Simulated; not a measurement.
# Al2Si2H6: a spread of methods and bases, part 2 of 2

Gaussian basis; the settings change from run to run. Earlier steps stand in the parts before.

## Step 7: wB97X-V/def2-SVPD

Set apart from the defaults: relativity set to scalar, high accuracy.

Input file in.yaml:

```yaml
crystal:
  periodic: [false, false, false]
  atoms:
    - {symbol: Si, position_ang: [-1.426522, 1.264608, -1.412124]}
    - {symbol: Al, position_ang: [-0.140146, -0.429826, -0.177045]}
    - {symbol: Al, position_ang: [0.541990, -2.376000, 1.198868]}
    - {symbol: Si, position_ang: [1.875476, -0.449268, 1.195483]}
    - {symbol: H, position_ang: [-1.958551, 0.687172, -2.679246]}
    - {symbol: H, position_ang: [-2.589660, 1.742297, -0.611543]}
    - {symbol: H, position_ang: [-0.589818, 2.446672, -1.761473]}
    - {symbol: H, position_ang: [0.798272, -3.933744, 1.336526]}
    - {symbol: H, position_ang: [0.619901, 0.509798, 1.257187]}
    - {symbol: H, position_ang: [2.952157, 0.487091, 1.656368]}
basis:
  gaussian: {orbitals: def2-SVPD}
hamiltonian: {xc: {name: wB97X-V}, pseudopotentials: {relativity: scalar}}
accuracy: high
```

Started as:

```console
$ dft run in.yaml --threads 2 --pin off --events-out ev --progress --plain --max-ram 4352MiB
```

The program printed, cut to the lines that bear on the results:

```text
Functional definition: wB97X-V
  name "wB97X-V"
  cite "Mardirossian & Head-Gordon, Phys. Chem. Chem. Phys. 16, 9904 (2014) doi:10.1039/C3CP54374A"
  cite "Becke, J. Chem. Phys. 107, 8554 (1997) doi:10.1063/1.475007"
  cite "Vydrov & Van Voorhis, J. Chem. Phys. 133, 244103 (2010) doi:10.1063/1.3521275"
[...]
      + integral(e_c_pw_opposite_spin*poly(b97_u_opposite, cos0, cos1)) + vv10(b, c)
2737 factors; integrals over basis functions are off by at most 3.4e-9 eV
704 factors; integrals over basis functions are off by at most 1.8e-9 eV
[...]
mean field -29082.41651582 eV, -1068.7590941866 hartree, gradient 5.9e-8 eV, S^2 0.000000; 0 other end points of the search recorded, 0 dependent functions left out
reference -29082.41651549 eV, -1068.7590941742 hartree; 30, 30 occupied and 114, 114 virtual orbitals, 2737 factors
Total energy: -29082.41651549 eV, -1068.7590941742 hartree
Relativity: scalar
```

Run time: 42 s. Hardware: 2 threads of AMD EPYC 9R14, shared host; peak memory 1.1 GiB.

## Step 8: r2SCAN50/6-31G*

in.yaml, as its differences from that of step 7:

```diff
@@ -14,4 +14,4 @@
 basis:
-  gaussian: {orbitals: def2-SVPD}
-hamiltonian: {xc: {name: wB97X-V}, pseudopotentials: {relativity: scalar}}
-accuracy: high
+  gaussian: {orbitals: "6-31G*"}
+hamiltonian: {xc: {name: r2SCAN50}}
+output: {forces: true}
```

Same command.

The program printed, cut to the lines that bear on the results:

```text
Functional definition: r2SCAN50
  name "r2SCAN50"
  cite "Bursch, Neugebauer, Ehlert & Grimme, J. Chem. Phys. 156, 134105 (2022) doi:10.1063/5.0086040"
  cite "Furness, Kaplan, Ning, Perdew & Sun, J. Phys. Chem. Lett. 11, 8208 (2020) doi:10.1021/acs.jpclett.0c02405"
  cite "Furness, Kaplan, Ning, Perdew & Sun, J. Phys. Chem. Lett. 11, 9248 (2020) doi:10.1021/acs.jpclett.0c03077"
  parent r2scan
[...]
852 factors; integrals over basis functions are off by at most 6.8e-4 eV
[...]
mean field -29039.70435663 eV, -1067.1894512877 hartree, gradient 8.2e-5 eV, S^2 0.000000; 0 other end points of the search recorded, 0 dependent functions left out
[...]
reference -29039.70436619 eV, -1067.1894516389 hartree; 30, 30 occupied and 58, 58 virtual orbitals, 852 factors
Total energy: -29039.70436619 eV, -1067.1894516389 hartree
Atom 0 at    -1.426522     1.264608    -1.412124 Å, force    -0.043772     0.047203    -0.052277 eV/Å
Atom 1 at    -0.140146    -0.429826    -0.177045 Å, force     0.030663     0.037166     0.006040 eV/Å
Atom 2 at     0.541990    -2.376000     1.198868 Å, force     0.025776     0.017142    -0.007868 eV/Å
Atom 3 at     1.875476    -0.449268     1.195483 Å, force    -0.017195     0.180581     0.012853 eV/Å
Atom 4 at    -1.958551     0.687172    -2.679246 Å, force     0.061517     0.084352     0.154610 eV/Å
Atom 5 at    -2.589660     1.742297    -0.611543 Å, force     0.145073    -0.054794    -0.106276 eV/Å
Atom 6 at    -0.589818     2.446672    -1.761473 Å, force    -0.113388    -0.146780     0.040541 eV/Å
Atom 7 at     0.798272    -3.933744     1.336526 Å, force    -0.010812     0.085594    -0.006081 eV/Å
Atom 8 at     0.619901     0.509798     1.257187 Å, force     0.083369    -0.100531     0.033593 eV/Å
Atom 9 at     2.952157     0.487091     1.656368 Å, force    -0.161233    -0.149933    -0.075135 eV/Å
Dipole moment:    -0.053486    -0.070133     0.007084 e Å
```

Wall time 3.4 s (2 threads of AMD EPYC 9R14, shared host).

Largest force 0.233 eV/Å, dipole 0.43 D.

## Step 9: wPBEh/pcseg-2

This run has unrestricted orbitals.

in.yaml, as its differences from that of step 8:

```diff
@@ -14,4 +14,4 @@
 basis:
-  gaussian: {orbitals: "6-31G*"}
-hamiltonian: {xc: {name: r2SCAN50}}
-output: {forces: true}
+  gaussian: {orbitals: pcseg-2}
+magnetization: {spin_polarized: true, initial_magnetization: 0}
+hamiltonian: {xc: {name: wPBEh}}
```

Same command.

The program printed, cut to the lines that bear on the results:

```text
Functional definition: wPBEh
  name "wPBEh"
  cite "Heyd, Scuseria & Ernzerhof, J. Chem. Phys. 118, 8207 (2003) doi:10.1063/1.1564060"
  cite "Krukau, Vydrov, Izmaylov & Scuseria, J. Chem. Phys. 125, 224106 (2006) doi:10.1063/1.2404663"
  cite "Heyd & Scuseria, J. Chem. Phys. 120, 7274 (2004) doi:10.1063/1.1668634"
  cite "Ernzerhof & Perdew, J. Chem. Phys. 109, 3313 (1998) doi:10.1063/1.476928"
  cite "Perdew, Burke & Ernzerhof, Phys. Rev. Lett. 77, 3865 (1996) doi:10.1103/PhysRevLett.77.3865"
  parent pbe
[...]
1450 factors; their error is unknown
96 factors; integrals over basis functions are off by at most 1.1e-6 eV
[...]
mean field -29035.32401951 eV, -1067.0284768674 hartree, gradient 1.6e-5 eV, S^2 0.000000; 0 other end points of the search recorded, 0 dependent functions left out
reference -29035.32408863 eV, -1067.0284794077 hartree; 30, 30 occupied and 190, 190 virtual orbitals, 1450 factors
Total energy: -29035.32408863 eV, -1067.0284794077 hartree
```

It took 8 s on 2 threads of AMD EPYC 9R14, shared host; peak memory 0.83 GiB.

⟨S²⟩ 0.000.

## Step 10: wB97X-V/aug-pcseg-2

Set apart from the defaults: atoms shaken by 0.08 Å, a point charge of -1.00 e beside it.

Input file in.yaml:

```yaml
crystal:
  periodic: [false, false, false]
  atoms:
    - {symbol: Si, position_ang: [-1.558847, 1.274070, -1.443647]}
    - {symbol: Al, position_ang: [-0.066599, -0.333203, -0.295309]}
    - {symbol: Al, position_ang: [0.523606, -2.305012, 1.171984]}
    - {symbol: Si, position_ang: [1.779745, -0.433770, 1.159466]}
    - {symbol: H, position_ang: [-1.997617, 0.628340, -2.739124]}
    - {symbol: H, position_ang: [-2.631233, 1.814404, -0.810506]}
    - {symbol: H, position_ang: [-0.562342, 2.554901, -1.919490]}
    - {symbol: H, position_ang: [0.751479, -3.943954, 1.299262]}
    - {symbol: H, position_ang: [0.563776, 0.496747, 1.235009]}
    - {symbol: H, position_ang: [3.046461, 0.521621, 1.685150]}
basis:
  gaussian: {orbitals: aug-pcseg-2, point_charges: [{charge: -1.00, position_ang: [5.688, -0.032, 0.817]}]}
hamiltonian: {xc: {name: wB97X-V}}
output: {forces: true}
```

Launched as before.

The program printed, cut to the lines that bear on the results:

```text
Functional definition: wB97X-V
  name "wB97X-V"
  cite "Mardirossian & Head-Gordon, Phys. Chem. Chem. Phys. 16, 9904 (2014) doi:10.1039/C3CP54374A"
  cite "Becke, J. Chem. Phys. 107, 8554 (1997) doi:10.1063/1.475007"
  cite "Vydrov & Van Voorhis, J. Chem. Phys. 133, 244103 (2010) doi:10.1063/1.3521275"
[...]
      + integral(e_c_pw_opposite_spin*poly(b97_u_opposite, cos0, cos1)) + vv10(b, c)
1682 factors; their error is unknown
691 factors; integrals over basis functions are off by at most 3.2e-5 eV
[...]
mean field -29041.06488673 eV, -1067.2394498464 hartree, gradient 3.1e-5 eV, S^2 0.000000; 0 other end points of the search recorded, 0 dependent functions left out
[...]
reference -29041.06488256 eV, -1067.2394496933 hartree; 30, 30 occupied and 308, 308 virtual orbitals, 1682 factors
Total energy: -29041.06488256 eV, -1067.2394496933 hartree
Atom 0 at    -1.558847     1.274070    -1.443647 Å, force     4.218145     0.285867    -2.522031 eV/Å
Atom 1 at    -0.066599    -0.333203    -0.295309 Å, force    -0.627368    -0.442976     0.244421 eV/Å
Atom 2 at     0.523606    -2.305012     1.171984 Å, force    -0.616453    -1.337883    -0.397358 eV/Å
Atom 3 at     1.779745    -0.433770     1.159466 Å, force     3.639725     1.923985     0.924481 eV/Å
Atom 4 at    -1.997617     0.628340    -2.739124 Å, force    -0.052903     0.222651     0.313175 eV/Å
Atom 5 at    -2.631233     1.814404    -0.810506 Å, force    -2.424932     1.111943     1.468137 eV/Å
Atom 6 at    -0.562342     2.554901    -1.919490 Å, force    -1.463316    -1.622796     0.598969 eV/Å
Atom 7 at     0.751479    -3.943954     1.299262 Å, force    -0.132141     0.835859    -0.005621 eV/Å
Atom 8 at     0.563776     0.496747     1.235009 Å, force    -0.571191     0.348171     0.084498 eV/Å
Atom 9 at     3.046461     0.521621     1.685150 Å, force    -1.689812    -1.317498    -0.764630 eV/Å
Dipole moment:     0.674232     0.063976     0.231414 e Å
```

It took 31 s on 2 threads of AMD EPYC 9R14, shared host; peak memory 1.4 GiB.

Largest force 4.923 eV/Å, dipole 3.44 D.

## Step 11: The runs in one table

| level | charge | multiplicity | geometry | functions | energy (eV) | time |
| --- | --- | --- | --- | --- | --- | --- |
| B97/STO-3G | 0 | 1 | relaxed | 42 | -28697.949 | 13 s |
| SPW92/aug-pcseg-2 | 0 | 1 | relaxed | 338 | -28925.505 | 43 s |
| SPW92/def2-SVP | -1 | 2 | relaxed | 102 | -28914.726 | 2.7 s |
| r2SCAN/aug-cc-pVDZ | -1 | 2 | relaxed | 162 | -29042.902 | 22 s |
| CAM-B3LYP/cc-pVDZ | 0 | 1 | relaxed | 102 | -29044.824 | 2.7 s |
| wB97X-V/def2-SVPD | 0 | 1 | relaxed | 144 | -29082.417 | 42 s |
| r2SCAN50/6-31G* | 0 | 1 | relaxed | 88 | -29039.704 | 3.4 s |
| wPBEh/pcseg-2 | 0 | 1 | relaxed | 220 | -29035.324 | 8 s |
| wB97X-V/aug-pcseg-2 | 0 | 1 | shaken, point charge | 338 | -29041.065 | 31 s |

## Step 12: Outcome

This closing draws on all 2 parts.

| quantity | value |
| --- | --- |
| runs | 9 |
| quickest | SPW92/def2-SVP, 2.7 s |
| slowest | SPW92/aug-pcseg-2, 43 s |
| spread of total energies, same state and geometry | 384.5 eV |
| dipole, same state and geometry | 0.24 to 1.95 D |

What this shows: SPW92/aug-pcseg-2 took 16 times as long as SPW92/def2-SVP. The jobs differ in tasks and options as well as level. Total energies at one charge and spin differ by 384 eV between levels, so only differences within one level mean anything. Some of these runs are scalar-relativistic and others not, which shifts the totals of all-electron atoms past neon by eV; core potentials, where a basis has them, take the core out of the total altogether. At the PBE0-D4/def2-TZVP geometry and in the same state, runs without warnings or point charges leave forces up to 1.88 eV/Å (B97/STO-3G).
